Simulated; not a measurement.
# CuH4 (doublet): PBE, revPBE, r2SCAN, PBE0, B3LYP, r2SCAN0 over vertical spin and charge gaps and displaced geometries, def2-SVP, part 2 of 3

Gaussian basis; def2-SVP, all electrons in the functionals. Earlier steps stand in the parts before.

**16. PBE0, charge 0, doublet**

in.yaml

```yaml
crystal:
  periodic: [false, false, false]
  atoms:
    - {symbol: Cu, position_ang: [0.000000, 0.000000, 0.000000]}
    - {symbol: H, position_ang: [0.000000, 0.481552, 1.496401]}
    - {symbol: H, position_ang: [0.000000, -0.481552, 1.496401]}
    - {symbol: H, position_ang: [0.000000, 0.481552, -1.496401]}
    - {symbol: H, position_ang: [0.000000, -0.481552, -1.496401]}
basis:
  gaussian: {orbitals: def2-SVP}
magnetization: {spin_polarized: true, initial_magnetization: 1}
hamiltonian: {xc: {name: PBE0}}
output: {forces: true, orbitals: {seedname: orbitals}}
```

Started as:

```sh
> dft run in.yaml --threads 1 --pin off --events-out ev --progress --plain --max-ram 2393MiB
```

The log of the run:

```text
Functional definition: PBE0
  name "PBE0"
  cite "Adamo & Barone, J. Chem. Phys. 110, 6158 (1999) doi:10.1063/1.478522"
  cite "Perdew, Burke & Ernzerhof, Phys. Rev. Lett. 77, 3865 (1996) doi:10.1103/PhysRevLett.77.3865"
  parent pbe
  parameter a = 0.25
  parameter kappa = 0.804
  parameter beta = 0.06672455060314922
  exchange = (1 - a)*pbe_x(kappa = kappa, mu = beta*pi^2/3) + a*exact_x
  correlation = pbe_c(beta = beta)
558 factors; integrals over basis functions are off by at most 9.3e-4 eV
mean field evaluation 1: about -44687.2060 eV, gradient 2.4e1 eV
mean field evaluation 2: about -44668.5495 eV, gradient 9.2e1 eV
mean field evaluation 4: about -44689.1221 eV, gradient 6.7e-1 eV
mean field evaluation 8: about -44689.2420 eV, gradient 2.7e-2 eV
mean field evaluation 16: about -44689.2420 eV, gradient 4.5e-5 eV
mean field -44689.24201782 eV, -1642.2993526986 hartree, gradient 4.5e-5 eV, S^2 0.756546; 0 other end points of the search recorded, 0 dependent functions left out
the calculation of the forces begins
reference -44689.24205679 eV, -1642.2993541306 hartree; 17, 16 occupied and 34, 35 virtual orbitals, 558 factors
Total energy: -44689.24205679 eV, -1642.2993541306 hartree
Atom 0 at     0.000000     0.000000     0.000000 Å, force    -0.000000     0.000000     0.000000 eV/Å
Atom 1 at     0.000000     0.481552     1.496401 Å, force    -0.000000     0.162036     0.025308 eV/Å
Atom 2 at     0.000000    -0.481552     1.496401 Å, force     0.000000    -0.162036     0.025308 eV/Å
Atom 3 at     0.000000     0.481552    -1.496401 Å, force     0.000000     0.162036    -0.025308 eV/Å
Atom 4 at     0.000000    -0.481552    -1.496401 Å, force    -0.000000    -0.162036    -0.025308 eV/Å
Dipole moment:     0.000000    -0.000000     0.000000 e Å
```

It took 2.6 s on 1 thread of Arm Neoverse V2, shared host.

From the report: ⟨S²⟩ of the determinant 0.757 (pure doublet: 0.75).

Orbitals, density, ELF and potential are computed afterwards from the orbital file.

Frontier orbitals at PBE0/def2-SVP (alpha spin), with the share of their density that lies nearest to each atom:

| orbital | energy (eV) | lies on |
| --- | --- | --- |
| HOMO-1 | -8.30 | Cu1 85 % |
| HOMO | -3.75 | 4 H atoms about 21 % each; Cu1 18 % |
| LUMO | 0.59 | Cu1 32 %; 4 H atoms about 17 % each |

ELF in a plane through or near 5 of the atoms.

Ten even steps from ' ' (0.00) to '@' (1.00):
```
                                                        
                                                        
                ........................                
            ::==******++==----==++******++::            
          ::==##%%%%##++--::::--++##%%%%##==::          
        ..--**%%@@@@##==::::::::==##@@@@%%**--..        
        ..==%%@@@@@@##==::....::==##@@@@@@##==..        
        ..++%%@@@@@@##--........--##@@@@@@%%==..        
          ==%%@@@@@@**..==**##==::**@@@@@@%%--          
          --%%@@@@@@++::**==++**::==@@@@@@##::          
          --%%@@@@@@++::**++==**::==@@@@@@##::          
          ==%%@@@@@@**::==****==::**@@@@@@%%--          
        ..++%%@@@@@@##--..::::..--##@@@@@@%%==..        
        ..==##@@@@@@##==::....::==##@@@@@@##==..        
        ..--**%%@@@@##==::::::::==##%%@@%%**--..        
          ::==##%%%%##++--::::--++##%%%%##==::          
            ::++**####**==----==**####**++::            
                ........................                
                                                        
                                                        
```
The map spans 8.2 Å across and 6.2 Å up, centred on the molecule. Atoms in the plane (x, y in Å): Cu1 (0.0, 0.0), H2 (1.5, 0.5), H3 (1.5, -0.5), H4 (-1.5, 0.5), H5 (-1.5, -0.5).

log10 of the density (e/Å³) in the same plane.

Values, 10 rows by 14 columns:
```
-4.0 -4.0 -4.0 -4.0 -3.6 -3.5 -3.5 -3.5 -3.5 -3.6 -3.8 -4.0 -4.0 -4.0
-4.0 -4.0 -3.6 -3.0 -2.7 -2.5 -2.5 -2.5 -2.5 -2.6 -2.8 -3.3 -3.9 -4.0
-4.0 -3.5 -2.7 -2.1 -1.6 -1.5 -1.5 -1.5 -1.5 -1.5 -1.8 -2.4 -3.1 -4.0
-4.0 -3.2 -2.3 -1.5 -0.8 -0.8 -0.8 -0.8 -0.8 -0.8 -1.0 -1.9 -2.7 -3.7
-4.0 -3.1 -2.1 -1.1  0.1 -0.1  0.5  1.0 -0.1  0.1 -0.3 -1.6 -2.6 -3.6
-4.0 -3.2 -2.1 -1.0  0.0 -0.1  1.1  1.7  0.2  0.0 -0.3 -1.6 -2.7 -3.7
-4.0 -3.1 -2.2 -1.3 -0.3 -0.4 -0.4 -0.2 -0.5 -0.3 -0.7 -1.7 -2.7 -3.6
-4.0 -3.3 -2.5 -1.8 -1.2 -1.1 -1.1 -1.1 -1.2 -1.1 -1.4 -2.1 -2.9 -3.8
-4.0 -3.8 -3.0 -2.5 -2.0 -1.9 -1.9 -1.9 -1.9 -2.0 -2.2 -2.7 -3.4 -4.0
-4.0 -4.0 -4.0 -3.5 -3.1 -3.0 -3.0 -3.0 -3.0 -3.1 -3.3 -3.7 -4.0 -4.0
```
The map spans 8.2 Å across and 6.2 Å up, centred on the molecule. Atoms in the plane (x, y in Å): Cu1 (0.0, 0.0), H2 (1.5, 0.5), H3 (1.5, -0.5), H4 (-1.5, 0.5), H5 (-1.5, -0.5).

On the surface of density 0.002 e/bohr³ the electrostatic potential runs from -0.31 to 1.30 V.

The spin density lies nearest to Cu1 22 %; 4 H atoms about 19 % each.

**17. PBE0, charge 0, quartet**

Edit in.yaml of step 16 so:

```diff
@@ -10,3 +10,3 @@
   gaussian: {orbitals: def2-SVP}
-magnetization: {spin_polarized: true, initial_magnetization: 1}
+magnetization: {spin_polarized: true, initial_magnetization: 3}
 hamiltonian: {xc: {name: PBE0}}
```

Same command.

The log of the run:

```text
Functional definition: PBE0
  name "PBE0"
  cite "Adamo & Barone, J. Chem. Phys. 110, 6158 (1999) doi:10.1063/1.478522"
  cite "Perdew, Burke & Ernzerhof, Phys. Rev. Lett. 77, 3865 (1996) doi:10.1103/PhysRevLett.77.3865"
  parent pbe
  parameter a = 0.25
  parameter kappa = 0.804
  parameter beta = 0.06672455060314922
  exchange = (1 - a)*pbe_x(kappa = kappa, mu = beta*pi^2/3) + a*exact_x
  correlation = pbe_c(beta = beta)
558 factors; integrals over basis functions are off by at most 9.3e-4 eV
mean field evaluation 1: about -44682.4214 eV, gradient 1.0e1 eV
mean field evaluation 2: about -44682.3917 eV, gradient 1.3e1 eV
mean field evaluation 4: about -44682.9486 eV, gradient 4.8e-1 eV
mean field evaluation 8: about -44683.0910 eV, gradient 2.4e-1 eV
mean field evaluation 16: about -44683.1019 eV, gradient 1.4e-3 eV
mean field evaluation 32: about -44683.0957 eV, gradient 5.8e-1 eV
mean field -44683.10190868 eV, -1642.0737078496 hartree, gradient 4.4e-6 eV, S^2 3.752514; 4 other end points of the search recorded, 0 dependent functions left out
the calculation of the forces begins
reference -44683.10196207 eV, -1642.0737098119 hartree; 18, 15 occupied and 33, 36 virtual orbitals, 558 factors
Total energy: -44683.10196207 eV, -1642.0737098119 hartree
Atom 0 at     0.000000     0.000000     0.000000 Å, force     0.000000     0.000000     0.000000 eV/Å
Atom 1 at     0.000000     0.481552     1.496401 Å, force    -0.000000    -1.103128     2.078088 eV/Å
Atom 2 at     0.000000    -0.481552     1.496401 Å, force    -0.000000     1.103128     2.078088 eV/Å
Atom 3 at     0.000000     0.481552    -1.496401 Å, force    -0.000000    -1.103128    -2.078088 eV/Å
Atom 4 at     0.000000    -0.481552    -1.496401 Å, force    -0.000000     1.103128    -2.078088 eV/Å
Dipole moment:     0.000000    -0.000000    -0.000000 e Å
```

It took 6 s on 1 thread of Arm Neoverse V2, shared host.

From the report: ⟨S²⟩ of the determinant 3.753 (pure quartet: 3.75).

From charge 0, doublet: +141.6 kcal/mol.

**18. PBE0, charge 1, singlet**

Edit in.yaml of step 17 so:

```diff
@@ -10,4 +10,4 @@
   gaussian: {orbitals: def2-SVP}
-magnetization: {spin_polarized: true, initial_magnetization: 3}
+total_charge: 1
 hamiltonian: {xc: {name: PBE0}}
-output: {forces: true, orbitals: {seedname: orbitals}}
+output: {orbitals: {seedname: orbitals}}
```

Launched as before.

The log of the run (excerpt; [...] marks lines left out):

```text
Functional definition: PBE0
  name "PBE0"
  cite "Adamo & Barone, J. Chem. Phys. 110, 6158 (1999) doi:10.1063/1.478522"
  cite "Perdew, Burke & Ernzerhof, Phys. Rev. Lett. 77, 3865 (1996) doi:10.1103/PhysRevLett.77.3865"
  parent pbe
[...]
558 factors; integrals over basis functions are off by at most 9.3e-4 eV
[...]
mean field -44683.21615543 eV, -1642.0779063404 hartree, gradient 1.5e-5 eV, S^2 0.000000; 0 other end points of the search recorded, 0 dependent functions left out
reference -44683.21621351 eV, -1642.0779084746 hartree; 16, 16 occupied and 35, 35 virtual orbitals, 558 factors
Total energy: -44683.21621351 eV, -1642.0779084746 hartree
```

It took 0.96 s on 1 thread of Arm Neoverse V2, shared host.

From charge 0, doublet: +139.0 kcal/mol.

**19. PBE0, charge 1, triplet**

Edit in.yaml of step 18 so:

```diff
@@ -11,2 +11,3 @@
 total_charge: 1
+magnetization: {spin_polarized: true, initial_magnetization: 2}
 hamiltonian: {xc: {name: PBE0}}
```

Launched as before.

The log of the run (excerpt; [...] marks lines left out):

```text
Functional definition: PBE0
  name "PBE0"
  cite "Adamo & Barone, J. Chem. Phys. 110, 6158 (1999) doi:10.1063/1.478522"
  cite "Perdew, Burke & Ernzerhof, Phys. Rev. Lett. 77, 3865 (1996) doi:10.1103/PhysRevLett.77.3865"
  parent pbe
[...]
558 factors; integrals over basis functions are off by at most 9.3e-4 eV
[...]
mean field -44678.27888369 eV, -1641.8964649505 hartree, gradient 7.9e-6 eV, S^2 2.002690; 6 other end points of the search recorded, 0 dependent functions left out
reference -44678.27894163 eV, -1641.8964670797 hartree; 17, 15 occupied and 34, 36 virtual orbitals, 558 factors
Total energy: -44678.27894163 eV, -1641.8964670797 hartree
```

Run time: 5.5 s. Hardware: 1 thread of Arm Neoverse V2, shared host.

From the report: ⟨S²⟩ of the determinant 2.003 (pure triplet: 2.00).

From charge 0, doublet: +252.8 kcal/mol.

**20. PBE0, displaced geometry v1**

in.yaml

```yaml
crystal:
  periodic: [false, false, false]
  atoms:
    - {symbol: Cu, position_ang: [0.001602, -0.000058, 0.002451]}
    - {symbol: H, position_ang: [0.000768, 0.465351, 1.487699]}
    - {symbol: H, position_ang: [0.048732, -0.438443, 1.445086]}
    - {symbol: H, position_ang: [-0.054044, 0.461847, -1.517914]}
    - {symbol: H, position_ang: [-0.096429, -0.485078, -1.569403]}
basis:
  gaussian: {orbitals: def2-SVP}
magnetization: {spin_polarized: true, initial_magnetization: 1}
hamiltonian: {xc: {name: PBE0}}
output: {orbitals: {seedname: orbitals}}
```

Launched as before.

The log of the run (excerpt; [...] marks lines left out):

```text
Functional definition: PBE0
  name "PBE0"
  cite "Adamo & Barone, J. Chem. Phys. 110, 6158 (1999) doi:10.1063/1.478522"
  cite "Perdew, Burke & Ernzerhof, Phys. Rev. Lett. 77, 3865 (1996) doi:10.1103/PhysRevLett.77.3865"
  parent pbe
[...]
555 factors; integrals over basis functions are off by at most 9.9e-4 eV
[...]
mean field -44689.17044141 eV, -1642.2967223141 hartree, gradient 6.0e-5 eV, S^2 0.756195; 0 other end points of the search recorded, 0 dependent functions left out
reference -44689.17047984 eV, -1642.2967237263 hartree; 17, 16 occupied and 34, 35 virtual orbitals, 555 factors
Total energy: -44689.17047984 eV, -1642.2967237263 hartree
```

Run time: 2.2 s. Hardware: 1 thread of Arm Neoverse V2, shared host.

From the report: ⟨S²⟩ of the determinant 0.756 (pure doublet: 0.75).

From charge 0, doublet: +1.7 kcal/mol.

**21. PBE0, displaced geometry v2**

in.yaml

```yaml
crystal:
  periodic: [false, false, false]
  atoms:
    - {symbol: Cu, position_ang: [0.005466, 0.002885, 0.000666]}
    - {symbol: H, position_ang: [-0.159408, 0.492811, 1.508660]}
    - {symbol: H, position_ang: [-0.082788, -0.502717, 1.500480]}
    - {symbol: H, position_ang: [0.000321, 0.405118, -1.474108]}
    - {symbol: H, position_ang: [-0.102738, -0.577119, -1.576991]}
basis:
  gaussian: {orbitals: def2-SVP}
magnetization: {spin_polarized: true, initial_magnetization: 1}
hamiltonian: {xc: {name: PBE0}}
output: {forces: true, orbitals: {seedname: orbitals}}
```

The command is unchanged.

The log of the run:

```text
Functional definition: PBE0
  name "PBE0"
  cite "Adamo & Barone, J. Chem. Phys. 110, 6158 (1999) doi:10.1063/1.478522"
  cite "Perdew, Burke & Ernzerhof, Phys. Rev. Lett. 77, 3865 (1996) doi:10.1103/PhysRevLett.77.3865"
  parent pbe
  parameter a = 0.25
  parameter kappa = 0.804
  parameter beta = 0.06672455060314922
  exchange = (1 - a)*pbe_x(kappa = kappa, mu = beta*pi^2/3) + a*exact_x
  correlation = pbe_c(beta = beta)
555 factors; integrals over basis functions are off by at most 1.0e-3 eV
mean field evaluation 1: about -44687.0736 eV, gradient 2.4e1 eV
mean field evaluation 2: about -44666.0081 eV, gradient 9.8e1 eV
mean field evaluation 4: about -44689.0516 eV, gradient 7.8e-1 eV
mean field evaluation 8: about -44689.1657 eV, gradient 5.8e-2 eV
mean field evaluation 16: about -44689.1658 eV, gradient 1.2e-4 eV
mean field -44689.16577918 eV, -1642.2965509805 hartree, gradient 4.7e-5 eV, S^2 0.756953; 0 other end points of the search recorded, 0 dependent functions left out
the calculation of the forces begins
reference -44689.16581861 eV, -1642.2965524294 hartree; 17, 16 occupied and 34, 35 virtual orbitals, 555 factors
Total energy: -44689.16581861 eV, -1642.2965524294 hartree
Atom 0 at     0.005466     0.002885     0.000666 Å, force    -0.230209    -0.195442     0.023473 eV/Å
Atom 1 at    -0.159408     0.492811     1.508660 Å, force     0.208868    -0.238524    -0.278576 eV/Å
Atom 2 at    -0.082788    -0.502717     1.500480 Å, force    -0.100235     0.074900     0.063204 eV/Å
Atom 3 at     0.000321     0.405118    -1.474108 Å, force    -0.088423     0.017251    -0.541953 eV/Å
Atom 4 at    -0.102738    -0.577119    -1.576991 Å, force     0.209999     0.341815     0.733852 eV/Å
Dipole moment:     0.035399    -0.032144     0.003167 e Å
```

Run time: 2.6 s. Hardware: 1 thread of Arm Neoverse V2, shared host.

From the report: ⟨S²⟩ of the determinant 0.757 (pure doublet: 0.75).

From charge 0, doublet: +1.8 kcal/mol.

The fields below are evaluated on a grid from the run's orbitals.

Frontier orbitals at PBE0/def2-SVP (alpha spin), with the share of their density that lies nearest to each atom:

| orbital | energy (eV) | lies on |
| --- | --- | --- |
| HOMO | -3.82 | 4 H atoms about 20 % each; Cu1 18 % |
| LUMO | 0.19 | Cu1 30 %; H2, H3, H5 about 19 % each; H4 14 % |

ELF in a plane through or near 5 of the atoms.

Ten even steps from '0' (0.00) to '9' (1.00):
```
0000000000000000000000000000
0000000000000000000000000000
0000000001111111111000000000
0000002356665444676542100000
0000014678754333578765200000
0000036899853223479986410000
0000047999852112489998510000
0000048999951111389999610000
0000038999823663189998500000
0000048999625375169998400000
0000058999615455169998400000
0000179999723552189998500000
0000279999841111599999610000
0000279999842112599998510000
0000257999742223589987410000
0000046788753223678875300000
0000013566653234566642100000
0000000000000000111000000000
0000000000000000000000000000
0000000000000000000000000000
```
The map spans 8.4 Å across and 6.2 Å up, centred on the molecule. Atoms in the plane (x, y in Å): Cu1 (0.0, 0.0), H2 (1.5, 0.5), H3 (1.5, -0.5), H4 (-1.4, 0.5), H5 (-1.6, -0.5).

On the surface of density 0.002 e/bohr³ the electrostatic potential runs from -0.36 to 1.28 V.

The spin density lies nearest to Cu1 23 %; 4 H atoms about 19 % each.

**22. B3LYP, charge 0, doublet**

in.yaml

```yaml
crystal:
  periodic: [false, false, false]
  atoms:
    - {symbol: Cu, position_ang: [0.000000, 0.000000, 0.000000]}
    - {symbol: H, position_ang: [0.000000, 0.481552, 1.496401]}
    - {symbol: H, position_ang: [0.000000, -0.481552, 1.496401]}
    - {symbol: H, position_ang: [0.000000, 0.481552, -1.496401]}
    - {symbol: H, position_ang: [0.000000, -0.481552, -1.496401]}
basis:
  gaussian: {orbitals: def2-SVP}
magnetization: {spin_polarized: true, initial_magnetization: 1}
hamiltonian: {xc: {name: B3LYP}}
```

Same command.

The log of the run (excerpt; [...] marks lines left out):

```text
Functional definition: B3LYP
  name "B3LYP"
  cite "Stephens, Devlin, Chabalowski & Frisch, J. Phys. Chem. 98, 11623 (1994) doi:10.1021/j100096a001"
  cite "Becke, Phys. Rev. A 38, 3098 (1988) doi:10.1103/PhysRevA.38.3098"
  cite "Lee, Yang & Parr, Phys. Rev. B 37, 785 (1988) doi:10.1103/PhysRevB.37.785"
  cite "Vosko, Wilk & Nusair, Can. J. Phys. 58, 1200 (1980) doi:10.1139/p80-159"
[...]
558 factors; integrals over basis functions are off by at most 9.3e-4 eV
[...]
mean field -44697.58081212 eV, -1642.6057977371 hartree, gradient 2.1e-5 eV, S^2 0.754244; 0 other end points of the search recorded, 0 dependent functions left out
reference -44697.58104597 eV, -1642.6058063306 hartree; 17, 16 occupied and 34, 35 virtual orbitals, 558 factors
Total energy: -44697.58104597 eV, -1642.6058063306 hartree
```

Run time: 2 s. Hardware: 1 thread of Arm Neoverse V2, shared host.

From the report: ⟨S²⟩ of the determinant 0.754 (pure doublet: 0.75).

**23. B3LYP, charge 0, quartet**

Edit in.yaml of step 22 so:

```diff
@@ -10,3 +10,3 @@
   gaussian: {orbitals: def2-SVP}
-magnetization: {spin_polarized: true, initial_magnetization: 1}
+magnetization: {spin_polarized: true, initial_magnetization: 3}
 hamiltonian: {xc: {name: B3LYP}}
```

Same command.

The log of the run (excerpt; [...] marks lines left out):

```text
Functional definition: B3LYP
  name "B3LYP"
  cite "Stephens, Devlin, Chabalowski & Frisch, J. Phys. Chem. 98, 11623 (1994) doi:10.1021/j100096a001"
  cite "Becke, Phys. Rev. A 38, 3098 (1988) doi:10.1103/PhysRevA.38.3098"
  cite "Lee, Yang & Parr, Phys. Rev. B 37, 785 (1988) doi:10.1103/PhysRevB.37.785"
  cite "Vosko, Wilk & Nusair, Can. J. Phys. 58, 1200 (1980) doi:10.1139/p80-159"
[...]
558 factors; integrals over basis functions are off by at most 9.3e-4 eV
[...]
mean field -44691.23904642 eV, -1642.3727421462 hartree, gradient 8.6e-6 eV, S^2 3.751792; 4 other end points of the search recorded, 0 dependent functions left out
reference -44691.23930329 eV, -1642.3727515858 hartree; 18, 15 occupied and 33, 36 virtual orbitals, 558 factors
Total energy: -44691.23930329 eV, -1642.3727515858 hartree
```

Run time: 5.5 s. Hardware: 1 thread of Arm Neoverse V2, shared host.

From the report: ⟨S²⟩ of the determinant 3.752 (pure quartet: 3.75).

From charge 0, doublet: +146.2 kcal/mol.

**24. B3LYP, charge 1, singlet**

Edit in.yaml of step 23 so:

```diff
@@ -10,3 +10,3 @@
   gaussian: {orbitals: def2-SVP}
-magnetization: {spin_polarized: true, initial_magnetization: 3}
+total_charge: 1
 hamiltonian: {xc: {name: B3LYP}}
```

Launched as before.

The log of the run (excerpt; [...] marks lines left out):

```text
Functional definition: B3LYP
  name "B3LYP"
  cite "Stephens, Devlin, Chabalowski & Frisch, J. Phys. Chem. 98, 11623 (1994) doi:10.1021/j100096a001"
  cite "Becke, Phys. Rev. A 38, 3098 (1988) doi:10.1103/PhysRevA.38.3098"
  cite "Lee, Yang & Parr, Phys. Rev. B 37, 785 (1988) doi:10.1103/PhysRevB.37.785"
  cite "Vosko, Wilk & Nusair, Can. J. Phys. 58, 1200 (1980) doi:10.1139/p80-159"
[...]
558 factors; integrals over basis functions are off by at most 9.3e-4 eV
[...]
mean field -44691.47110481 eV, -1642.3812701345 hartree, gradient 4.7e-5 eV, S^2 0.000000; 0 other end points of the search recorded, 0 dependent functions left out
reference -44691.47135750 eV, -1642.3812794208 hartree; 16, 16 occupied and 35, 35 virtual orbitals, 558 factors
Total energy: -44691.47135750 eV, -1642.3812794208 hartree
```

Wall time 1.1 s (1 thread of Arm Neoverse V2, shared host).

From charge 0, doublet: +140.9 kcal/mol.

**25. B3LYP, charge 1, triplet**

Edit in.yaml of step 24 so:

```diff
@@ -11,2 +11,3 @@
 total_charge: 1
+magnetization: {spin_polarized: true, initial_magnetization: 2}
 hamiltonian: {xc: {name: B3LYP}}
```

Same command.

The log of the run (excerpt; [...] marks lines left out):

```text
Functional definition: B3LYP
  name "B3LYP"
  cite "Stephens, Devlin, Chabalowski & Frisch, J. Phys. Chem. 98, 11623 (1994) doi:10.1021/j100096a001"
  cite "Becke, Phys. Rev. A 38, 3098 (1988) doi:10.1103/PhysRevA.38.3098"
  cite "Lee, Yang & Parr, Phys. Rev. B 37, 785 (1988) doi:10.1103/PhysRevB.37.785"
  cite "Vosko, Wilk & Nusair, Can. J. Phys. 58, 1200 (1980) doi:10.1139/p80-159"
[...]
558 factors; integrals over basis functions are off by at most 9.3e-4 eV
[...]
mean field -44686.38776639 eV, -1642.1944608932 hartree, gradient 2.7e-5 eV, S^2 2.001753; 6 other end points of the search recorded, 0 dependent functions left out
reference -44686.38804191 eV, -1642.1944710184 hartree; 17, 15 occupied and 34, 36 virtual orbitals, 558 factors
Total energy: -44686.38804191 eV, -1642.1944710184 hartree
```

It took 4.8 s on 1 thread of Arm Neoverse V2, shared host.

From the report: ⟨S²⟩ of the determinant 2.002 (pure triplet: 2.00).

From charge 0, doublet: +258.1 kcal/mol.

**26. B3LYP, displaced geometry v1**

in.yaml

```yaml
crystal:
  periodic: [false, false, false]
  atoms:
    - {symbol: Cu, position_ang: [0.001602, -0.000058, 0.002451]}
    - {symbol: H, position_ang: [0.000768, 0.465351, 1.487699]}
    - {symbol: H, position_ang: [0.048732, -0.438443, 1.445086]}
    - {symbol: H, position_ang: [-0.054044, 0.461847, -1.517914]}
    - {symbol: H, position_ang: [-0.096429, -0.485078, -1.569403]}
basis:
  gaussian: {orbitals: def2-SVP}
magnetization: {spin_polarized: true, initial_magnetization: 1}
hamiltonian: {xc: {name: B3LYP}}
```

The command is unchanged.

The log of the run (excerpt; [...] marks lines left out):

```text
Functional definition: B3LYP
  name "B3LYP"
  cite "Stephens, Devlin, Chabalowski & Frisch, J. Phys. Chem. 98, 11623 (1994) doi:10.1021/j100096a001"
  cite "Becke, Phys. Rev. A 38, 3098 (1988) doi:10.1103/PhysRevA.38.3098"
  cite "Lee, Yang & Parr, Phys. Rev. B 37, 785 (1988) doi:10.1103/PhysRevB.37.785"
  cite "Vosko, Wilk & Nusair, Can. J. Phys. 58, 1200 (1980) doi:10.1139/p80-159"
[...]
555 factors; integrals over basis functions are off by at most 9.9e-4 eV
[...]
mean field -44697.50982559 eV, -1642.6031890300 hartree, gradient 4.4e-5 eV, S^2 0.753877; 0 other end points of the search recorded, 0 dependent functions left out
reference -44697.51005770 eV, -1642.6031975601 hartree; 17, 16 occupied and 34, 35 virtual orbitals, 555 factors
Total energy: -44697.51005770 eV, -1642.6031975601 hartree
```

It took 2.1 s on 1 thread of Arm Neoverse V2, shared host.

From the report: ⟨S²⟩ of the determinant 0.754 (pure doublet: 0.75).

From charge 0, doublet: +1.6 kcal/mol.

[end of part 2 of 3]
